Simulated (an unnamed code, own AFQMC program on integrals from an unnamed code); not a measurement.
# SiGeH₃ (doublet): quantum Monte Carlo beside coupled cluster, cc-pVQZ, part 2 of 2

unnamed code, Gaussian basis, and an in-house AFQMC program on its integrals; all values are calculated; cc-pVQZ, frozen cores.

### Step 10. B2PLYP (unrestricted)

File in.yaml:

```yaml
crystal:
  periodic: [false, false, false]
  atoms:
    - {symbol: Si, position_ang: [0.000000, 0.018056, 1.651607]}
    - {symbol: Ge, position_ang: [0.000000, -0.028376, -0.700224]}
    - {symbol: H, position_ang: [0.000000, 1.185718, 2.580640]}
    - {symbol: H, position_ang: [0.000000, -1.209392, 2.499223]}
    - {symbol: H, position_ang: [0.000000, 1.565561, -0.637062]}
basis:
  gaussian: {orbitals: cc-pVQZ}
magnetization: {spin_polarized: true, initial_magnetization: 1}
hamiltonian: {xc: {name: B2PLYP}}
correlation: {electrons: outside_noble_gas}
```

The run is started by

```
> dft run in.yaml --threads 1 --pin off --events-out ev --progress --plain --max-ram 5120MiB --backend cpu
```

Log:

```text
Functional definition: B2PLYP
  name "B2PLYP"
  cite "Grimme, J. Chem. Phys. 124, 034108 (2006) doi:10.1063/1.2148954"
  cite "Becke, Phys. Rev. A 38, 3098 (1988) doi:10.1103/PhysRevA.38.3098"
  cite "Lee, Yang & Parr, Phys. Rev. B 37, 785 (1988) doi:10.1103/PhysRevB.37.785"
  parameter a = 0.53
  parameter c = 0.27
  exchange = (1 - a)*b88_x + a*exact_x
  correlation = (1 - c)*lyp_c + c*(mp2_os + mp2_ss)
1295 factors; integrals over basis functions are off by at most 1.2e-3 eV
mean field evaluation 1: about -64427.1582 eV, gradient 7.5e0 eV
mean field evaluation 2: about -64427.1747 eV, gradient 7.5e0 eV
mean field evaluation 4: about -64427.5721 eV, gradient 1.4e0 eV
mean field evaluation 8: about -64427.5864 eV, gradient 8.2e-2 eV
mean field evaluation 16: about -64427.5868 eV, gradient 3.3e-4 eV
mean field evaluation 32: about -64427.5865 eV, gradient 8.8e-2 eV
mean field -64427.58675130 eV, -2367.6701425235 hartree, gradient 6.9e-6 eV, S^2 0.757428; 2 other end points of the search recorded, 0 dependent functions left out
19 core orbitals not correlated: weight in the atoms' cores, before any rotation towards them, 0.999 or more for the frozen orbitals, at most 0.000 for the correlated occupied ones
reference -64427.58690451 eV, -2367.6701481538 hartree; 6, 5 occupied and 192, 193 virtual orbitals, 1295 factors
second order -7.55006036 eV of doubles, -0.00000000 eV of singles
Total energy: -64429.62542081 eV, -2367.7450622460 hartree
```

Wall time 18 s (1 thread of AMD EPYC 7R13 (Zen 3), shared host); peak memory 3.3 GiB.

From the report: ⟨S²⟩ of the determinant 0.757 (pure doublet: 0.75).

### Step 11. Phaseless AFQMC, CISD trial on UHF

It reads the integrals that the CCSD(T) run on this determinant wrote.

The run is started by

```
> afqmc ham --method phaseless --trial cisd --walkers 200 --populations 10 --least-time 60 --time-step 0.005 --steps-per-block 50 --equilibration-blocks 28 --max-blocks 4000 --target-error 0.0002 --factor-cut 1e-05 --start spin_pure --seed 4066 --release-times 0.24,0.51,0.99,1.62,2.4 --release-step 0.03 --release-every 3 --taylor-order 6
```

Log:

```text
orbitals 198  electrons 6 5  factors 1270 of 1295
reference energy -2366.03670148 Eh
CCSD correlation -0.25635769 Eh in 12 cycles, weight of the determinant in the CISD state 0.8501
energy of the start -2366.292144 Eh
 block  time / (1/Eh)  mean weight  energy / Eh
     1     0.250  0.9994  -2366.288745
     2     0.500  0.9990  -2366.291151
     3     0.750  1.0004  -2366.294050
     4     1.000  0.9989  -2366.296684
     5     1.250  0.9999  -2366.298858
     6     1.500  0.9995  -2366.300811
     7     1.750  1.0013  -2366.300417
     8     2.000  0.9991  -2366.301933
     9     2.250  0.9998  -2366.301867
    10     2.500  0.9995  -2366.308483
    20     5.000  1.0000  -2366.306358
    39     9.750  0.9986  -2366.304159
    58    14.500  1.0009  -2366.305838
    77    19.250  1.0009  -2366.305282
    96    24.000  1.0018  -2366.307100
   115    28.750  1.0012  -2366.305244
   134    33.500  0.9997  -2366.305260
   153    38.250  1.0015  -2366.303692
   172    43.000  0.9978  -2366.302623
   191    47.750  0.9979  -2366.304930
   210    52.500  0.9995  -2366.300117
   229    57.250  0.9987  -2366.303008
   248    62.000  1.0002  -2366.306880
   267    66.750  0.9995  -2366.305978
   286    71.500  0.9994  -2366.304590
   305    76.250  1.0005  -2366.304140
   324    81.000  1.0000  -2366.312788
   343    85.750  1.0002  -2366.306217
   362    90.500  1.0004  -2366.304924
   381    95.250  0.9986  -2366.307460
   400   100.000  1.0011  -2366.305111
   419   104.750  1.0008  -2366.302908
   438   109.500  0.9988  -2366.303293
   457   114.250  0.9994  -2366.305578
   476   119.000  0.9994  -2366.300173
   495   123.750  1.0013  -2366.304456
   514   128.500  0.9976  -2366.309485
   533   133.250  0.9991  -2366.300208
   552   138.000  0.9993  -2366.305494
   571   142.750  1.0000  -2366.306502
   590   147.500  0.9995  -2366.303089
   609   152.250  1.0005  -2366.305830
   628   157.000  0.9985  -2366.303549
   647   161.750  1.0000  -2366.302900
   666   166.500  1.0009  -2366.302645
   685   171.250  1.0005  -2366.302530
   704   176.000  1.0007  -2366.303927
   723   180.750  1.0017  -2366.305300
   742   185.500  0.9995  -2366.300367
   761   190.250  0.9983  -2366.303935
error from the spread of 10 populations
released: time / (1/Eh)  energy / Eh  error  mean overlap
  0.24  -2366.305367  0.000217  0.9974
  0.51  -2366.305559  0.000123  0.9960
  0.99  -2366.305751  0.000198  0.9913
  1.62  -2366.305738  0.000196  0.9857
  2.40  -2366.306310  0.000323  0.9698
energy -2366.305064 +/- 0.000199 Eh
```

Energy -64390.4411 ± 0.0054 eV. Caveats: constraint bias not in the error.

### Step 12. Phaseless AFQMC, single-determinant trial on UHF

It reads the integrals that the CCSD(T) run on this determinant wrote.

The run is started by

```
> afqmc ham --method phaseless --trial hf --walkers 200 --populations 10 --least-time 40 --time-step 0.005 --steps-per-block 20 --equilibration-blocks 112 --max-blocks 4000 --target-error 0.001 --factor-cut 1e-05 --start spin_pure --seed 2013 --taylor-order 6
```

Log:

```text
orbitals 198  electrons 6 5  factors 1270 of 1295
reference energy -2366.03670148 Eh
CCSD correlation -0.25635769 Eh in 12 cycles, weight of the determinant in the CISD state 0.8501
energy of the start -2366.036975 Eh
 block  time / (1/Eh)  mean weight  energy / Eh
     1     0.100  0.9998  -2366.089511
     2     0.200  1.0016  -2366.129085
     3     0.300  1.0013  -2366.157883
     4     0.400  1.0014  -2366.176028
     5     0.500  1.0013  -2366.192545
     6     0.600  1.0019  -2366.208551
     7     0.700  1.0012  -2366.221029
     8     0.800  1.0006  -2366.226526
     9     0.900  1.0010  -2366.229914
    10     1.000  0.9997  -2366.242886
    16     1.600  1.0009  -2366.270729
    31     3.100  1.0004  -2366.283254
    46     4.600  1.0001  -2366.295675
    61     6.100  1.0007  -2366.306085
    76     7.600  1.0004  -2366.313929
    91     9.100  0.9984  -2366.313903
   106    10.600  1.0000  -2366.292765
   121    12.100  1.0001  -2366.296980
   136    13.600  1.0021  -2366.301850
   151    15.100  0.9997  -2366.314298
   166    16.600  0.9982  -2366.301584
   181    18.100  0.9988  -2366.296536
   196    19.600  1.0001  -2366.323149
   211    21.100  0.9997  -2366.293355
   226    22.600  1.0012  -2366.303591
   241    24.100  1.0010  -2366.324426
   256    25.600  1.0009  -2366.311019
   271    27.100  1.0001  -2366.306679
   286    28.600  1.0002  -2366.302563
   301    30.100  0.9996  -2366.305662
   316    31.600  1.0005  -2366.312736
   331    33.100  1.0014  -2366.305543
   346    34.600  1.0008  -2366.293102
   361    36.100  1.0004  -2366.319222
   376    37.600  1.0011  -2366.294532
   391    39.100  0.9995  -2366.303397
   406    40.600  0.9984  -2366.316303
   421    42.100  1.0005  -2366.307540
   436    43.600  0.9993  -2366.301249
   451    45.100  1.0008  -2366.307324
   466    46.600  1.0006  -2366.305977
   481    48.100  0.9996  -2366.312537
   496    49.600  1.0001  -2366.343148
   511    51.100  0.9990  -2366.333962
   526    52.600  1.0001  -2366.293487
   541    54.100  1.0001  -2366.304377
   556    55.600  0.9988  -2366.305633
   571    57.100  1.0011  -2366.300464
   586    58.600  1.0003  -2366.281588
   601    60.100  0.9978  -2366.288699
   616    61.600  1.0014  -2366.324983
   631    63.100  0.9993  -2366.316303
error from the spread of 10 populations
energy -2366.307298 +/- 0.000970 Eh
```

Energy -64390.5019 ± 0.0264 eV. Caveats: constraint bias not in the error.

### Step 13. Free-projection AFQMC, CISD trial on UHF

It reads the integrals that the CCSD(T) run on this determinant wrote.

The run is started by

```
> afqmc ham --method free --trial cisd --walkers 200 --time-step 0.03 --max-blocks 4000 --target-error 0.0004 --factor-cut 1e-05 --seed 7184 --times 0,0.21,0.42,0.81,1.2,1.8,2.4,3 --taylor-order 8
```

Log:

```text
orbitals 198  electrons 6 5  factors 1270 of 1295
reference energy -2366.03670148 Eh
CCSD correlation -0.25635769 Eh in 12 cycles, weight of the determinant in the CISD state 0.8501
repeat  energy at the last time / Eh  error
    10  -2366.307286  0.000949
    20  -2366.306381  0.000707
    30  -2366.306716  0.000547
    40  -2366.306731  0.000449
    50  -2366.306446  0.000411
    60  -2366.306132  0.000386
time / (1/Eh)  energy / Eh  error  mean overlap
  0.00  -2366.293011  0.000072  1.1760
  0.21  -2366.298007  0.000109  1.1670
  0.42  -2366.300499  0.000125  1.1673
  0.81  -2366.303204  0.000156  1.1622
  1.20  -2366.304646  0.000205  1.1461
  1.80  -2366.305084  0.000289  1.1418
  2.40  -2366.305439  0.000398  1.1497
  3.00  -2366.306117  0.000381  1.1385
energy -2366.306117 +/- 0.000381 Eh
```

Energy -64390.4697 ± 0.0104 eV. The run doesn't count as converged. Caveats: remainder of the start not in the error; start not forgotten.

### Step 14. All levels side by side

On the UHF determinant, counted from CCSD(T) (a yardstick, not exact):

| level | energy (eV) | from CCSD(T) (kJ/mol) | statistical error (kJ/mol) |
| --- | --- | --- | --- |
| HF | -64383.1386 | +701.9 |  |
| MP2 | -64389.1265 | +124.1 |  |
| CCSD | -64390.1144 | +28.8 |  |
| CCSD(T) | -64390.4132 | 0.0 |  |
| Phaseless AFQMC, CISD trial, step 0.005, 200 walkers | -64390.4411 | -2.7 | 0.5 |
| Phaseless AFQMC, single-determinant trial, step 0.005, 200 walkers | -64390.5019 | -8.6 | 2.5 |

The functionals' totals stand on their own zeros and serve differences with other points: PBE -64431.459 eV; r2SCAN -64443.140 eV; PBE0 -64433.650 eV; B3LYP -64446.192 eV; wB97M-V -64440.111 eV; B2PLYP -64429.625 eV.

### Step 15. Results

What follows sums up all 2 parts.

| quantity | value |
| --- | --- |
| Phaseless AFQMC, CISD trial on UHF from CCSD(T) | -2.7 ± 0.5 kJ/mol |
| Phaseless AFQMC, single-determinant trial on UHF from CCSD(T) | -8.6 ± 2.5 kJ/mol |

On UHF the phaseless walk with the CISD trial lies -2.7 kJ/mol from CCSD(T), 5 times its error bar. Error bars are statistical and leave out the constraint, the time step and what remains of the start.
